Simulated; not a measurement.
# Sn2Ir: response to strain

Aim: deform Sn2Ir (equal xx and yy strain of -1 %) and compute stress, forces and field gradients with LAPW, PAW and all-electron datasets made for the crystal.

Computed with an electronic-structure code (DFT LDA, scalar-relativistic, unless a step's input says otherwise).

**1. The structure to begin with**

Symmetry: Fm-3m, No. 225, cubic system. Conventional cell: a = 6.338 Å, b = 6.338 Å, c = 6.338 Å, α = 90.00°, β = 90.00°, γ = 90.00°. Sn (site symmetry -43m) has 4 Ir at 2.74 Å as nearest neighbours. Ir (site symmetry m-3m) is surrounded by 8 Sn at 2.74 Å.

Coordinates:

```
CELL_PARAMETERS angstrom
0.00000 3.16900 3.16900
3.16900 0.00000 3.16900
3.16900 3.16900 0.00000
ATOMIC_POSITIONS crystal
Sn 0.25000 0.25000 0.25000
Sn 0.75000 0.75000 0.75000
Ir 0.00000 0.00000 0.00000
```

Atoms are numbered in the order of the input: Sn1, Sn2, Ir3.

**2. The deformed structure**

Space group Fm-3m before, I4/mmm after.

**3. All-electron LAPW**

The input, input.yaml:

```yaml
crystal:
  lattice:
    - [0.0, 3.13731, 3.169]
    - [3.13731, 0.0, 3.169]
    - [3.13731, 3.13731, 0.0]
  atoms:
    - { symbol: Sn, position: [0.25, 0.25, 0.25] }
    - { symbol: Sn, position: [0.75, 0.75, 0.75] }
    - { symbol: Ir, position: [0.0, 0.0, 0.0] }
kpoints:
  mp_grid: { grid: [10, 10, 10] }
  band_path:
    path:
      - [0.0, 0.0, 0.0]
      - [0.0, 0.5, 0.5]
      - [0.25, 0.75, 0.5]
      - [0.0, 0.5, 0.0]
      - [0.0, 0.0, 0.0]
      - [0.5, 0.5, 0.0]
      - [0.3725125, 0.6274875, 0.0]
      - [-0.3725125, 0.3725125, 0.0]
      - [0.0, 0.0, 0.0]
    npoints: 5
scf:
  occupations: { method: fermi_dirac, width: 0.03 }
hamiltonian:
  xc: lda
  pseudopotentials: { kind: all_electron, lapw: { basis_error: 0.001 } }
output:
  forces: true
  stress: true
  eigenvalues: true
```

Started as:

```bash
$ dft run input.yaml --threads 1 --pin off --max-ram 4096MiB --backend cpu --events-out ev --progress --plain --runs-dir out
```

Standard output, shortened:

```text
LAPW: plane waves up to 8.530 Å⁻¹, error target 1.0e-3 eV per atom; small_component_spin mean_spin; Sn in spheres of 1.358 Å, 22 of its electrons in bands, Dirac shells []; Ir in spheres of 1.369 Å, 41 of its electrons in bands, Dirac shells []
[...]
Pseudopotentials: kind: all_electron
Pseudopotential: Sn, LAPW, valence charge 22, Koelling and Harmon's equation, gaussian nucleus
Pseudopotential: Ir, LAPW, valence charge 41, Koelling and Harmon's equation, gaussian nucleus
Functional definition: SPW92
[...]
Crystal: 3 atoms, lattice volume = 62.383 Å³
Basis set: ecut = 277.23969346345916 eV, 645 PW (Γ), exchange–correlation at level 2
Bands: 51, of which v1, the nominal top of the filled ones, is band 43 counted from 1 (42 counted from 0)
Symmetry: 16 space group operations
Space group: I4/mmm (ITA 139), of the structure as read, at distance tolerance 4.0e-5 Å
k-points: 102 of 1000
[...]
SCF iter   1: F=—  HF=-820646.086576 eV  |F-HF|=—  |Δ(HF+E_count)|=         —  Δρ=4.52e-2  dr2=3.15e0  ethr=3.71e-3  ⟨swp⟩=2.0  Hψ=33769  notcnv=0
[...]
the basis was enlarged: its passes take 268.4 KiB over the memory plan, 1 of 1 planned eigensolver slots
[...]
SCF iter   8: F=-820644.984477 eV  HF=-820644.984477 eV  |F-HF|=1.62e-8  |Δ(HF+E_count)|=   3.17e-7  Δρ=9.32e-6  dr2=4.92e-8  ethr=8.98e-10  ⟨swp⟩=2.0  Hψ=14853  notcnv=0
[...]
NSCF: frozen V_eff on 41 k-points
SCF converged after 8 iterations
Free energy (F): -820644.984477 eV
[...]
E sigma→0 (E₀):  -820644.981925 eV
Entropy (-TS):   -0.005102 eV (-1.701 meV/atom)
Fermi energy:    18.829329 eV
[...]
--- Forces (eV/Å), atoms counted from 1 ---
  atom   1  Sn     0.00000000    -0.00000000     0.00000000
  atom   2  Sn     0.00000000    -0.00000000     0.00000000
  atom   3  Ir     0.00000000     0.00000000    -0.00000000
[...]
--- Stress (GPa, compression-positive) ---
        0.720253       0.000000       0.000000
        0.000000       0.720253       0.000000
        0.000000       0.000000       0.040212
  P = ⅓ Tr σ = 0.4936 GPa (4.936 kbar)
--- Band table (eV; the first three rows and the last of 102) ---
[...]
```

Wall time 96 s (1 thread of Arm Neoverse V1, shared host); peak memory 0.86 GiB.

In short: pressure 0.49 GPa; no gap.

**4. PAW with frozen cores**

The input, input.yaml:

```yaml
crystal:
  lattice:
    - [0.0, 3.13731, 3.169]
    - [3.13731, 0.0, 3.169]
    - [3.13731, 3.13731, 0.0]
  atoms:
    - { symbol: Sn, position: [0.25, 0.25, 0.25] }
    - { symbol: Sn, position: [0.75, 0.75, 0.75] }
    - { symbol: Ir, position: [0.0, 0.0, 0.0] }
kpoints:
  mp_grid: { grid: [10, 10, 10] }
scf:
  occupations: { method: fermi_dirac, width: 0.03 }
hamiltonian:
  xc: lda
  pseudopotentials: { kind: paw }
output:
  forces: true
  stress: true
  eigenvalues: true
  efg: { contact_densities: true }
```

Started as:

```bash
$ dft run input.yaml --threads 1 --pin off --max-ram 4096MiB --backend cpu --events-out ev --progress --plain --runs-dir out
```

Standard output, shortened:

```text
Sn, Ir: output.efg is read without spin–orbit coupling, which moves field gradients at and beside such atoms by some per cent and up to a factor of two; PAW files take it under magnetization.noncollinear and magnetization.spin_orbit
[...]
Pseudopotentials: kind: paw
Pseudopotential: Sn, paw, valence charge 14, recommended cutoff 420 eV (normal)
Pseudopotential: Ir, paw, valence charge 17, recommended cutoff 420 eV (normal)
[... 1 set-up line as earlier in the session ...]
[...]
Crystal: 3 atoms, lattice volume = 62.383 Å³
Basis set: ecut = 420 eV, 1243 PW (Γ)
Bands: 27, of which v1, the nominal top of the filled ones, is band 23 counted from 1 (22 counted from 0)
[... 2 set-up lines as earlier in the session ...]
k-points: 102 of 1000
[...]
  atom   2  Sn     0.00000000    -0.00000000     0.00000000
  atom   3  Ir     0.00000000    -0.00000000     0.00000000
[...]
--- Stress (GPa, compression-positive) ---
        0.728839       0.000000       0.000000
        0.000000       0.728839       0.000000
        0.000000       0.000000       0.048999
  P = ⅓ Tr σ = 0.5022 GPa (5.022 kbar)
--- PAW observables at the nuclei: V_zz in 10²¹ V/m², potentials from the cell's mean, atoms counted from 1 ---
  atom   1  Sn V_zz =    -0.442385   η = 0.0000   by run symmetry: allowed
            electrostatic potential = -8179.838680 V   contact ρ = 1231431.855564 e/Å³
  atom   2  Sn V_zz =    -0.442385   η = 0.0000   by run symmetry: allowed
            electrostatic potential = -8179.838680 V   contact ρ = 1231431.855564 e/Å³
  atom   3  Ir V_zz =    -0.493808   η = 0.0000   by run symmetry: allowed
            electrostatic potential = -15786.855995 V   contact ρ = 11123751.557336 e/Å³
--- Band table (eV; the first three rows and the last of 102) ---
[... band rows left out ...]
[...]
```

Run time: 10 s. Hardware: 1 thread of Arm Neoverse V1, shared host; peak memory 0.47 GiB.

Read from it: pressure 0.50 GPa; no gap; Vzz Sn1 -0.44 (η = 0.00), Ir3 -0.49 (η = 0.00) (10²¹ V/m²).

**5. Datasets made for this crystal**

Edit input.yaml of step 4 so:

```diff
@@ -15,3 +15,3 @@
   xc: lda
-  pseudopotentials: { kind: paw }
+  pseudopotentials: { kind: all_electron, datasets: crystal }
 output:
```

Started as:

```bash
$ dft run input.yaml --threads 1 --pin off --max-ram 4096MiB --backend cpu --events-out ev --progress --plain --runs-dir out
```

Standard output, shortened:

```text
[...]
Sn, Ir: output.efg is read without spin–orbit coupling, which moves field gradients at and beside such atoms by some per cent and up to a factor of two; PAW files take it under magnetization.noncollinear and magnetization.spin_orbit
[...]
[... 1 set-up line as earlier in the session ...]
Pseudopotential: Sn, paw, valence charge 22, recommended cutoff 280 eV (normal), Koelling and Harmon's equation, gaussian nucleus
Pseudopotential: Ir, paw, valence charge 17, recommended cutoff 280 eV (normal), Koelling and Harmon's equation, gaussian nucleus
[... 1 set-up line as earlier in the session ...]
[...]
Crystal: 3 atoms, lattice volume = 62.383 Å³
Basis set: ecut = 280 eV, 645 PW (Γ)
Bands: 37, of which v1, the nominal top of the filled ones, is band 31 counted from 1 (30 counted from 0)
[... 2 set-up lines as earlier in the session ...]
[...]
  atom   1  Sn     0.00000000     0.00000000     0.00000000
  atom   2  Sn     0.00000000     0.00000000     0.00000000
  atom   3  Ir     0.00000000    -0.00000000    -0.00000000
[...]
--- Stress (GPa, compression-positive) ---
        0.718439       0.000000       0.000000
        0.000000       0.718439       0.000000
        0.000000       0.000000       0.038343
  P = ⅓ Tr σ = 0.4917 GPa (4.917 kbar)
--- PAW observables at the nuclei: V_zz in 10²¹ V/m², potentials from the cell's mean, atoms counted from 1 ---
  atom   1  Sn V_zz =    -0.444768   η = 0.0000   by run symmetry: allowed
            electrostatic potential = -8175.758888 V   contact ρ = 1231314.337239 e/Å³
  atom   2  Sn V_zz =    -0.444768   η = 0.0000   by run symmetry: allowed
            electrostatic potential = -8175.758888 V   contact ρ = 1231314.337239 e/Å³
  atom   3  Ir V_zz =    -0.475843   η = 0.0000   by run symmetry: allowed
            electrostatic potential = -15780.379700 V   contact ρ = 11117175.432570 e/Å³
--- Band table (eV; the first three rows and the last of 102) ---
[...]
```

Wall time 49 s (1 thread of Arm Neoverse V1, shared host); peak memory 1 GiB.

This run gives: pressure 0.49 GPa; no gap; Vzz Sn1 -0.44 (η = 0.00), Ir3 -0.48 (η = 0.00) (10²¹ V/m²).

**6. Side by side**

Stress (GPa, compression positive):

| method | xx | yy | zz | yz | xz | xy |
| --- | --- | --- | --- | --- | --- | --- |
| LAPW | 0.72 | 0.72 | 0.04 | 0.00 | 0.00 | 0.00 |
| PAW | 0.73 | 0.73 | 0.05 | 0.00 | 0.00 | 0.00 |
| crystal datasets | 0.72 | 0.72 | 0.04 | 0.00 | 0.00 | 0.00 |

| method | pressure (GPa) | Vzz Sn1 (10²¹ V/m²) | Vzz Ir3 (10²¹ V/m²) | SCF cycles, all passes |
| --- | --- | --- | --- | --- |
| LAPW | 0.49 | – | – | 8 |
| PAW | 0.50 | -0.44 | -0.49 | 6 |
| crystal datasets | 0.49 | -0.44 | -0.48 | 11 |

**7. What came out**

| quantity | value |
| --- | --- |
| pressure | LAPW 0.49, PAW 0.50, crystal datasets 0.49 GPa |
| largest shear or deviatoric stress (LAPW) | 0.45 GPa |

In words: The largest part of the stress beyond the pressure is 0.45 GPa in size, in the zz component; the atoms are carried along and not relaxed. No run of the undeformed cell stands beside it, so the pressure holds what the given cell had before the change. PAW: stress within 0.01 GPa of LAPW. Crystal datasets: stress within 0.01 GPa of LAPW. Spin-orbit coupling is left out, though the cell holds Ir; in elements this heavy it can shift bands and gaps by tenths of an eV.
